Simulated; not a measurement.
# H4HfO3S: single points with varied inputs

How do the results and run time of H4HfO3S respond when the settings are drawn wide?

Program: an electronic-structure code, Gaussian basis. Level of theory: the settings change from run to run. These are calculated values, not measurements.

## Step 1: The relaxed structure

The geometry comes from an earlier relaxation with PBE0-D4 in a triple-zeta def2 set; it is a stationary point, not always the lowest conformer. Hf takes a core potential in def2 sets; no spin-orbit term is included.

SMILES `[OH][Hf]([OH])([OH])[SH]`, 9 atoms, charge 0, spin multiplicity 1.

Atoms are counted from 1 here; the program's logs count them from 0.

Bond lengths: O1–Hf2 1.920 Å, O1–H6 0.951 Å, Hf2–O3 1.922 Å, Hf2–O4 1.916 Å, Hf2–S5 2.478 Å, O3–H7 0.951 Å, O4–H8 0.952 Å, S5–H9 1.346 Å. Angles: Hf2–O1–H6 160.1°, O1–Hf2–O3 108.7°, O1–Hf2–O4 113.0°, O1–Hf2–S5 109.2°, O3–Hf2–O4 111.4°, O3–Hf2–S5 109.8°, O4–Hf2–S5 104.6°, Hf2–O3–H7 158.4°, Hf2–O4–H8 160.9°, Hf2–S5–H9 92.4°.

## Step 2: HF/x2c-TZVPPall

Set apart from the defaults: charge +1, multiplicity 2, the search for lower states set to off.

File in.yaml:

```yaml
crystal:
  periodic: [false, false, false]
  atoms:
    - {symbol: O, position_ang: [-1.162373, 0.202492, 1.451601]}
    - {symbol: Hf, position_ang: [-0.024201, -0.125584, -0.060086]}
    - {symbol: O, position_ang: [1.806756, 0.008020, 0.507873]}
    - {symbol: O, position_ang: [-0.373226, -1.807103, -0.910171]}
    - {symbol: S, position_ang: [-0.484250, 1.568084, -1.808972]}
    - {symbol: H, position_ang: [-1.433364, 0.358687, 2.349937]}
    - {symbol: H, position_ang: [2.749001, -0.122382, 0.493729]}
    - {symbol: H, position_ang: [-0.738177, -2.668813, -1.083186]}
    - {symbol: H, position_ang: [-0.340186, 2.586590, -0.940734]}
basis:
  gaussian: {orbitals: x2c-TZVPPall}
total_charge: 1
magnetization: {spin_polarized: true, initial_magnetization: 1}
hamiltonian: {xc: {name: HF}}
scf: {lower_state_search: off}
```

On the command line:

```
> dft run in.yaml --threads 4 --pin off --events-out ev --progress --plain --max-ram 10444MiB
```

The log of the run:

```text
Functional definition: HF
  name "HF"
  cite "Fock, Z. Phys. 61, 126 (1930) doi:10.1007/BF01340294"
  parent pbe
  exchange = exact_x
  correlation = 0
these checks for a lower state are left out or cut short: stability, starts, cluster_reference, orbital_swaps, neighbouring_geometries, increment
2265 factors; their error is unknown
mean field evaluation 1: about -427227.2932 eV, gradient 6.5e1 eV
mean field evaluation 2: about -427232.6450 eV, gradient 5.3e1 eV
mean field evaluation 4: about -427241.4582 eV, gradient 2.3e0 eV
mean field evaluation 8: about -427241.4799 eV, gradient 9.2e-2 eV
mean field evaluation 16: about -427229.3412 eV, gradient 6.5e1 eV
mean field -427243.51079283 eV, -15700.9094255837 hartree, gradient 2.5e-6 eV, S^2 0.763576; 0 other end points of the search recorded, 0 dependent functions left out
reference -427243.51079283 eV, -15700.9094255837 hartree; 58, 57 occupied and 230, 231 virtual orbitals, 2265 factors
Total energy: -427243.51079283 eV, -15700.9094255837 hartree
Relativity: scalar
Checks for a lower state left out: stability, starts, cluster_reference, orbital_swaps, neighbouring_geometries, increment
```

It took 10 s on 4 threads of Arm Neoverse V2, shared host; peak memory 1.8 GiB.

⟨S²⟩ 0.764.

## Step 3: B3LYP5/def2-TZVPP

Options: charge +1, multiplicity 2, restricted open-shell orbitals, high accuracy.

Edit in.yaml of step 2 so:

```diff
@@ -13,6 +13,7 @@
 basis:
-  gaussian: {orbitals: x2c-TZVPPall}
+  gaussian: {orbitals: def2-TZVPP}
 total_charge: 1
-magnetization: {spin_polarized: true, initial_magnetization: 1}
-hamiltonian: {xc: {name: HF}}
-scf: {lower_state_search: off}
+magnetization: {spin_polarized: false, initial_magnetization: 1}
+hamiltonian: {xc: {name: B3LYP5}}
+accuracy: high
+output: {forces: true}
```

Launched as before.

The log of the run (excerpt; [...] marks lines left out):

```text
Functional definition: B3LYP5
  name "B3LYP5"
  cite "Stephens, Devlin, Chabalowski & Frisch, J. Phys. Chem. 98, 11623 (1994) doi:10.1021/j100096a001"
  cite "Becke, Phys. Rev. A 38, 3098 (1988) doi:10.1103/PhysRevA.38.3098"
  cite "Lee, Yang & Parr, Phys. Rev. B 37, 785 (1988) doi:10.1103/PhysRevB.37.785"
  cite "Vosko, Wilk & Nusair, Can. J. Phys. 58, 1200 (1980) doi:10.1139/p80-159"
[...]
4157 factors; integrals over basis functions are off by at most 1.1e-6 eV
[...]
mean field -18345.04576420 eV, -674.1679971159 hartree, gradient 7.8e-8 eV, S^2 0.750000; 5 other end points of the search recorded, 0 dependent functions left out
[...]
reference -18345.04580986 eV, -674.1679987937 hartree; 28, 27 occupied and 219, 220 virtual orbitals, 4157 factors
Total energy: -18345.04580986 eV, -674.1679987937 hartree
Atom 0 at    -1.162373     0.202492     1.451601 Å, force     0.243213     0.150056    -0.909817 eV/Å
Atom 1 at    -0.024201    -0.125584    -0.060086 Å, force     0.496467    -2.610914     2.229854 eV/Å
Atom 2 at     1.806756     0.008020     0.507873 Å, force    -0.674364     0.427604    -0.527848 eV/Å
Atom 3 at    -0.373226    -1.807103    -0.910171 Å, force     0.111257     0.973670     0.121178 eV/Å
Atom 4 at    -0.484250     1.568084    -1.808972 Å, force    -0.354502     1.259153    -1.446894 eV/Å
Atom 5 at    -1.433364     0.358687     2.349937 Å, force    -0.137777     0.010909     0.392856 eV/Å
Atom 6 at     2.749001    -0.122382     0.493729 Å, force     0.408021    -0.162368     0.124578 eV/Å
Atom 7 at    -0.738177    -2.668813    -1.083186 Å, force    -0.094393    -0.351539    -0.049042 eV/Å
Atom 8 at    -0.340186     2.586590    -0.940734 Å, force     0.002076     0.303429     0.065135 eV/Å
Dipole moment:    -0.043675     0.541005    -0.283343 e Å
```

Wall time 32 s (4 threads of Arm Neoverse V2, shared host); peak memory 1.9 GiB.

Largest force 3.469 eV/Å.

## Step 4: r2SCAN/def2-mTZVPP

Options: multiplicity 3, coordinates scaled by 1.25, a grid of angular degree 47, relativity set to none.

File in.yaml:

```yaml
crystal:
  periodic: [false, false, false]
  atoms:
    - {symbol: O, position_ang: [-1.452966, 0.253115, 1.814501]}
    - {symbol: Hf, position_ang: [-0.030252, -0.156980, -0.075107]}
    - {symbol: O, position_ang: [2.258445, 0.010025, 0.634841]}
    - {symbol: O, position_ang: [-0.466532, -2.258879, -1.137713]}
    - {symbol: S, position_ang: [-0.605313, 1.960105, -2.261216]}
    - {symbol: H, position_ang: [-1.791705, 0.448358, 2.937421]}
    - {symbol: H, position_ang: [3.436252, -0.152978, 0.617161]}
    - {symbol: H, position_ang: [-0.922721, -3.336016, -1.353983]}
    - {symbol: H, position_ang: [-0.425232, 3.233237, -1.175917]}
basis:
  gaussian: {orbitals: def2-mTZVPP, final_grid: {core_spheres: 20, valence_spheres: 16, degree: 47}}
magnetization: {spin_polarized: true, initial_magnetization: 2}
hamiltonian: {xc: {name: r2SCAN}, pseudopotentials: {relativity: none}}
output: {forces: true}
```

The command is unchanged.

The log of the run (excerpt; [...] marks lines left out):

```text
Functional definition: r2SCAN
  name "r2SCAN"
  cite "Furness, Kaplan, Ning, Perdew & Sun, J. Phys. Chem. Lett. 11, 8208 (2020) doi:10.1021/acs.jpclett.0c02405"
  cite "Furness, Kaplan, Ning, Perdew & Sun, J. Phys. Chem. Lett. 11, 9248 (2020) doi:10.1021/acs.jpclett.0c03077"
  parent r2scan
[...]
1261 factors; their error is unknown
[...]
mean field -18342.20778038 eV, -674.0637031339 hartree, gradient 1.7e-7 eV, S^2 2.009517; 10 other end points of the search recorded, 0 dependent functions left out
[...]
reference -18342.20779309 eV, -674.0637036012 hartree; 29, 27 occupied and 126, 128 virtual orbitals, 1261 factors
Total energy: -18342.20779309 eV, -674.0637036012 hartree
Atom 0 at    -1.452966     0.253115     1.814501 Å, force     0.091314     0.307683     2.101885 eV/Å
Atom 1 at    -0.030252    -0.156980    -0.075107 Å, force     0.622593    -0.527872     2.338979 eV/Å
Atom 2 at     2.258445     0.010025     0.634841 Å, force     2.180146    -0.831923    -0.850888 eV/Å
Atom 3 at    -0.466532    -2.258879    -1.137713 Å, force    -1.506741    -2.790401    -0.219895 eV/Å
Atom 4 at    -0.605313     1.960105    -2.261216 Å, force     0.734056     1.548676     3.683635 eV/Å
Atom 5 at    -1.791705     0.448358     2.937421 Å, force     2.035517    -0.993923    -5.598392 eV/Å
Atom 6 at     3.436252    -0.152978     0.617161 Å, force    -5.856706     0.633157    -0.330140 eV/Å
Atom 7 at    -0.922721    -3.336016    -1.353983 Å, force     2.118488     5.437077     1.317008 eV/Å
Atom 8 at    -0.425232     3.233237    -1.175917 Å, force    -0.418667    -2.782473    -2.442192 eV/Å
Dipole moment:     0.077487     0.010984     0.069888 e Å
```

Wall time 73 s (4 threads of Arm Neoverse V2, shared host); peak memory 0.56 GiB.

Largest force 6.039 eV/Å, dipole 0.50 D, ⟨S²⟩ 2.010.

## Step 5: HF/def2-SVP

Options: coordinates scaled by 1.12, a grid of angular degree 23, relativity set to none.

File in.yaml:

```yaml
crystal:
  periodic: [false, false, false]
  atoms:
    - {symbol: O, position_ang: [-1.301857, 0.226791, 1.625793]}
    - {symbol: Hf, position_ang: [-0.027105, -0.140654, -0.067296]}
    - {symbol: O, position_ang: [2.023566, 0.008982, 0.568817]}
    - {symbol: O, position_ang: [-0.418013, -2.023956, -1.019391]}
    - {symbol: S, position_ang: [-0.542360, 1.756254, -2.026049]}
    - {symbol: H, position_ang: [-1.605368, 0.401729, 2.631929]}
    - {symbol: H, position_ang: [3.078881, -0.137068, 0.552977]}
    - {symbol: H, position_ang: [-0.826758, -2.989071, -1.213169]}
    - {symbol: H, position_ang: [-0.381008, 2.896981, -1.053622]}
basis:
  gaussian: {orbitals: def2-SVP, final_grid: {core_spheres: 8, valence_spheres: 7, degree: 23}}
hamiltonian: {xc: {name: HF}, pseudopotentials: {relativity: none}}
output: {forces: true}
```

Same command.

The log of the run (excerpt; [...] marks lines left out):

```text
Functional definition: HF
  name "HF"
  cite "Fock, Z. Phys. 61, 126 (1930) doi:10.1007/BF01340294"
  parent pbe
[...]
1073 factors; integrals over basis functions are off by at most 1.8e-3 eV
[...]
mean field -18279.05441876 eV, -671.7428599014 hartree, gradient 6.3e-5 eV, S^2 0.000000; 0 other end points of the search recorded, 0 dependent functions left out
[...]
reference -18279.05441876 eV, -671.7428599014 hartree; 28, 28 occupied and 84, 84 virtual orbitals, 1073 factors
Total energy: -18279.05441876 eV, -671.7428599014 hartree
Atom 0 at    -1.301857     0.226791     1.625793 Å, force     1.040109     0.097259     1.237675 eV/Å
Atom 1 at    -0.027105    -0.140654    -0.067296 Å, force     0.399718    -1.490318     1.282057 eV/Å
Atom 2 at     2.023566     0.008982     0.568817 Å, force     0.813354    -0.900257    -1.254741 eV/Å
Atom 3 at    -0.418013    -2.023956    -1.019391 Å, force    -1.057289    -0.686082     0.962990 eV/Å
Atom 4 at    -0.542360     1.756254    -2.026049 Å, force     0.804237     0.756895     3.837953 eV/Å
Atom 5 at    -1.605368     0.401729     2.631929 Å, force     1.668685    -0.877896    -4.998883 eV/Å
Atom 6 at     3.078881    -0.137068     0.552977 Å, force    -5.292108     0.648795    -0.075261 eV/Å
Atom 7 at    -0.826758    -2.989071    -1.213169 Å, force     1.964336     4.858408     1.088535 eV/Å
Atom 8 at    -0.381008     2.896981    -1.053622 Å, force    -0.341043    -2.406804    -2.080325 eV/Å
Dipole moment:     0.178788    -0.421777     0.589790 e Å
```

Wall time 0.6 s (4 threads of Arm Neoverse V2, shared host).

Largest force 5.352 eV/Å, dipole 3.59 D.

## Step 6: LC-wPBE/def2-TZVP

This run has coordinates scaled by 1.25.

File in.yaml:

```yaml
crystal:
  periodic: [false, false, false]
  atoms:
    - {symbol: O, position_ang: [-1.452966, 0.253115, 1.814501]}
    - {symbol: Hf, position_ang: [-0.030252, -0.156980, -0.075107]}
    - {symbol: O, position_ang: [2.258445, 0.010025, 0.634841]}
    - {symbol: O, position_ang: [-0.466532, -2.258879, -1.137713]}
    - {symbol: S, position_ang: [-0.605313, 1.960105, -2.261216]}
    - {symbol: H, position_ang: [-1.791705, 0.448358, 2.937421]}
    - {symbol: H, position_ang: [3.436252, -0.152978, 0.617161]}
    - {symbol: H, position_ang: [-0.922721, -3.336016, -1.353983]}
    - {symbol: H, position_ang: [-0.425232, 3.233237, -1.175917]}
basis:
  gaussian: {orbitals: def2-TZVP}
hamiltonian: {xc: {name: LC-wPBE}}
```

The command is unchanged.

The log of the run (excerpt; [...] marks lines left out):

```text
Functional definition: LC-wPBE
  name "LC-wPBE"
  cite "Vydrov & Scuseria, J. Chem. Phys. 125, 234109 (2006) doi:10.1063/1.2409292"
  cite "Heyd & Scuseria, J. Chem. Phys. 120, 7274 (2004) doi:10.1063/1.1668634"
  cite "Ernzerhof & Perdew, J. Chem. Phys. 109, 3313 (1998) doi:10.1063/1.476928"
  cite "Perdew, Burke & Ernzerhof, Phys. Rev. Lett. 77, 3865 (1996) doi:10.1103/PhysRevLett.77.3865"
  parent pbe
[...]
1235 factors; their error is unknown
401 factors; integrals over basis functions are off by at most 2.4e-5 eV
[...]
mean field -18341.19051637 eV, -674.0263193711 hartree, gradient 4.5e-5 eV, S^2 0.000000; 0 other end points of the search recorded, 0 dependent functions left out
reference -18341.19051638 eV, -674.0263193714 hartree; 28, 28 occupied and 166, 166 virtual orbitals, 1235 factors
Total energy: -18341.19051638 eV, -674.0263193714 hartree
```

Run time: 1.7 s. Hardware: 4 threads of Arm Neoverse V2, shared host.

## Step 7: BLYP/def2-SVPD

Set apart from the defaults: D3(BJ) dispersion.

File in.yaml:

```yaml
crystal:
  periodic: [false, false, false]
  atoms:
    - {symbol: O, position_ang: [-1.162373, 0.202492, 1.451601]}
    - {symbol: Hf, position_ang: [-0.024201, -0.125584, -0.060086]}
    - {symbol: O, position_ang: [1.806756, 0.008020, 0.507873]}
    - {symbol: O, position_ang: [-0.373226, -1.807103, -0.910171]}
    - {symbol: S, position_ang: [-0.484250, 1.568084, -1.808972]}
    - {symbol: H, position_ang: [-1.433364, 0.358687, 2.349937]}
    - {symbol: H, position_ang: [2.749001, -0.122382, 0.493729]}
    - {symbol: H, position_ang: [-0.738177, -2.668813, -1.083186]}
    - {symbol: H, position_ang: [-0.340186, 2.586590, -0.940734]}
basis:
  gaussian: {orbitals: def2-SVPD}
hamiltonian: {xc: {name: BLYP}, dispersion: d3bj}
```

Same command.

The log of the run:

```text
Functional definition: BLYP
  name "BLYP"
  cite "Becke, Phys. Rev. A 38, 3098 (1988) doi:10.1103/PhysRevA.38.3098"
  cite "Lee, Yang & Parr, Phys. Rev. B 37, 785 (1988) doi:10.1103/PhysRevB.37.785"
  parameter beta = 0.0042
  parameter a = 0.04918
  parameter b = 0.132
  parameter c = 0.2533
  parameter d = 0.349
  exchange = b88_x(beta = beta)
  correlation = lyp_c(a = a, b = b, c = c, d = d)
1401 factors; their error is unknown
mean field evaluation 1: about -18322.3662 eV, gradient 1.2e2 eV
mean field evaluation 2: about -18077.1677 eV, gradient 3.2e2 eV
mean field evaluation 4: about -18344.8393 eV, gradient 2.3e1 eV
mean field evaluation 8: about -18346.3008 eV, gradient 3.7e-1 eV
mean field evaluation 16: about -18346.2212 eV, gradient 3.2e-3 eV
mean field -18346.22124284 eV, -674.2111951589 hartree, gradient 3.9e-5 eV, S^2 0.000000; 0 other end points of the search recorded, 0 dependent functions left out
reference -18346.22165915 eV, -674.2112104582 hartree; 28, 28 occupied and 135, 135 virtual orbitals, 1401 factors
Total energy: -18346.60919863 eV, -674.2254522714 hartree
```

It took 1.9 s on 4 threads of Arm Neoverse V2, shared host.

## Step 8: B3LYP5/def2-TZVPD

This run has density fitting with def2-universal-jkfit.

Edit in.yaml of step 7 so:

```diff
@@ -13,3 +13,4 @@
 basis:
-  gaussian: {orbitals: def2-SVPD}
-hamiltonian: {xc: {name: BLYP}, dispersion: d3bj}
+  gaussian: {orbitals: def2-TZVPD, fitting: {mean_field: def2-universal-jkfit}}
+hamiltonian: {xc: {name: B3LYP5}}
+output: {forces: true}
```

Same command.

The log of the run (excerpt; [...] marks lines left out):

```text
Functional definition: B3LYP5
  name "B3LYP5"
  cite "Stephens, Devlin, Chabalowski & Frisch, J. Phys. Chem. 98, 11623 (1994) doi:10.1021/j100096a001"
  cite "Becke, Phys. Rev. A 38, 3098 (1988) doi:10.1103/PhysRevA.38.3098"
  cite "Lee, Yang & Parr, Phys. Rev. B 37, 785 (1988) doi:10.1103/PhysRevB.37.785"
  cite "Vosko, Wilk & Nusair, Can. J. Phys. 58, 1200 (1980) doi:10.1139/p80-159"
[...]
658 factors; integrals over basis functions are off by at most 8.8e-1 eV
[...]
mean field -18354.03468310 eV, -674.4983337923 hartree, gradient 5.9e-5 eV, S^2 0.000000; 0 other end points of the search recorded, 0 dependent functions left out
[...]
reference -18354.03501293 eV, -674.4983459133 hartree; 28, 28 occupied and 217, 217 virtual orbitals, 658 factors
Total energy: -18354.03501293 eV, -674.4983459133 hartree
Atom 0 at    -1.162373     0.202492     1.451601 Å, force    -0.174774     0.036145     0.155872 eV/Å
Atom 1 at    -0.024201    -0.125584    -0.060086 Å, force    -0.025363     0.092114    -0.088086 eV/Å
Atom 2 at     1.806756     0.008020     0.507873 Å, force     0.207948     0.036092     0.108076 eV/Å
Atom 3 at    -0.373226    -1.807103    -0.910171 Å, force    -0.019761    -0.201188    -0.140803 eV/Å
Atom 4 at    -0.484250     1.568084    -1.808972 Å, force    -0.051948     0.148701    -0.190414 eV/Å
Atom 5 at    -1.433364     0.358687     2.349937 Å, force    -0.073646     0.031188     0.186964 eV/Å
Atom 6 at     2.749001    -0.122382     0.493729 Å, force     0.203841    -0.018447     0.013836 eV/Å
Atom 7 at    -0.738177    -2.668813    -1.083186 Å, force    -0.065067    -0.180402    -0.045536 eV/Å
Atom 8 at    -0.340186     2.586590    -0.940734 Å, force    -0.001230     0.055797     0.000091 eV/Å
Dipole moment:     0.155121    -0.406427     0.520965 e Å
```

Wall time 2.9 s (4 threads of Arm Neoverse V2, shared host).

Largest force 0.247 eV/Å, dipole 3.26 D.

## Step 9: BLYP/x2c-TZVPPall

Options: unrestricted orbitals, D3(BJ) with three-body dispersion.

Edit in.yaml of step 8 so:

```diff
@@ -13,4 +13,4 @@
 basis:
-  gaussian: {orbitals: def2-TZVPD, fitting: {mean_field: def2-universal-jkfit}}
-hamiltonian: {xc: {name: B3LYP5}}
-output: {forces: true}
+  gaussian: {orbitals: x2c-TZVPPall}
+magnetization: {spin_polarized: true, initial_magnetization: 0}
+hamiltonian: {xc: {name: BLYP}, dispersion: d3bjatm}
```

Launched as before.

The log of the run:

```text
Functional definition: BLYP
  name "BLYP"
  cite "Becke, Phys. Rev. A 38, 3098 (1988) doi:10.1103/PhysRevA.38.3098"
  cite "Lee, Yang & Parr, Phys. Rev. B 37, 785 (1988) doi:10.1103/PhysRevB.37.785"
  parameter beta = 0.0042
  parameter a = 0.04918
  parameter b = 0.132
  parameter c = 0.2533
  parameter d = 0.349
  exchange = b88_x(beta = beta)
  correlation = lyp_c(a = a, b = b, c = c, d = d)
1776 factors; their error is unknown
mean field evaluation 1: about -427442.3874 eV, gradient 9.3e1 eV
mean field evaluation 2: about -427161.3424 eV, gradient 2.6e2 eV
mean field evaluation 4: about -427466.1526 eV, gradient 2.2e1 eV
mean field evaluation 8: about -427467.9397 eV, gradient 3.9e-1 eV
mean field evaluation 16: about -427467.9185 eV, gradient 4.3e-3 eV
mean field -427467.91845182 eV, -15709.1562549426 hartree, gradient 3.4e-5 eV, S^2 0.000000; 0 other end points of the search recorded, 0 dependent functions left out
reference -427467.91889205 eV, -15709.1562711207 hartree; 58, 58 occupied and 230, 230 virtual orbitals, 1776 factors
Total energy: -427468.30614642 eV, -15709.1705024564 hartree
Relativity: scalar
```

Wall time 7.5 s (4 threads of Arm Neoverse V2, shared host); peak memory 0.64 GiB.

⟨S²⟩ 0.000.

## Step 10: MP2/def2-TZVPP

Set apart from the defaults: charge -1, multiplicity 2, restricted open-shell orbitals, correlated electrons set to outside_noble_gas.

Edit in.yaml of step 9 so:

```diff
@@ -13,4 +13,6 @@
 basis:
-  gaussian: {orbitals: x2c-TZVPPall}
-magnetization: {spin_polarized: true, initial_magnetization: 0}
-hamiltonian: {xc: {name: BLYP}, dispersion: d3bjatm}
+  gaussian: {orbitals: def2-TZVPP}
+total_charge: -1
+magnetization: {spin_polarized: false, initial_magnetization: 1}
+hamiltonian: {xc: {name: HF}}
+correlation: {method: mp2, electrons: outside_noble_gas}
```

Same command.

The log of the run (excerpt; [...] marks lines left out):

```text
Functional definition: HF
  name "HF"
  cite "Fock, Z. Phys. 61, 126 (1930) doi:10.1007/BF01340294"
  parent pbe
[...]
1528 factors; integrals over basis functions are off by at most 8.5e-4 eV
[...]
mean field -18292.78098692 eV, -672.2473019769 hartree, gradient 4.7e-6 eV, S^2 0.750000; 4 other end points of the search recorded, 0 dependent functions left out
12 core orbitals not correlated: weight in the atoms' cores, before any rotation towards them, 0.944 or more for the frozen orbitals, at most 0.047 for the correlated occupied ones
reference -18292.78098692 eV, -672.2473019769 hartree; 17, 16 occupied and 218, 219 virtual orbitals, 1528 factors
second order -28.58073343 eV of doubles, -0.00632003 eV of singles
Total energy: -18321.36804037 eV, -673.2978568144 hartree
```

It took 11 s on 4 threads of Arm Neoverse V2, shared host; peak memory 0.75 GiB.

## Step 11: The runs in one table

```csv
level,charge,multiplicity,geometry,functions,energy (eV),time
HF/x2c-TZVPPall,1,2,relaxed,288,-427243.511,10 s
B3LYP5/def2-TZVPP,1,2,relaxed,247,-18345.046,32 s
r2SCAN/def2-mTZVPP,0,3,scaled,155,-18342.208,73 s
HF/def2-SVP,0,1,scaled,112,-18279.054,0.6 s
LC-wPBE/def2-TZVP,0,1,scaled,194,-18341.191,1.7 s
BLYP/def2-SVPD,0,1,relaxed,163,-18346.609,1.9 s
B3LYP5/def2-TZVPD,0,1,relaxed,245,-18354.035,2.9 s
BLYP/x2c-TZVPPall,0,1,relaxed,288,-427468.306,7.5 s
MP2/def2-TZVPP,-1,2,relaxed,247,-18321.368,11 s
```

## Step 12: What came out

| quantity | value |
| --- | --- |
| runs | 9 |
| quickest | HF/def2-SVP, 0.6 s |
| slowest | r2SCAN/def2-mTZVPP, 73 s |
| spread of total energies, same state and geometry | 409121.7 eV |

What this shows: r2SCAN/def2-mTZVPP took 122 times as long as HF/def2-SVP. The jobs differ in tasks and options as well as level. Total energies at one charge and spin differ by 409122 eV between levels, so only differences within one level mean anything. Some of these runs are scalar-relativistic and others not, which shifts the totals of all-electron atoms past neon by eV; core potentials, where a basis has them, take the core out of the total altogether. At the PBE0-D4/def2-TZVP geometry and in the same state, runs without warnings or point charges leave forces up to 0.25 eV/Å (B3LYP5/def2-TZVPD), against 5.4 eV/Å where the atoms were moved.
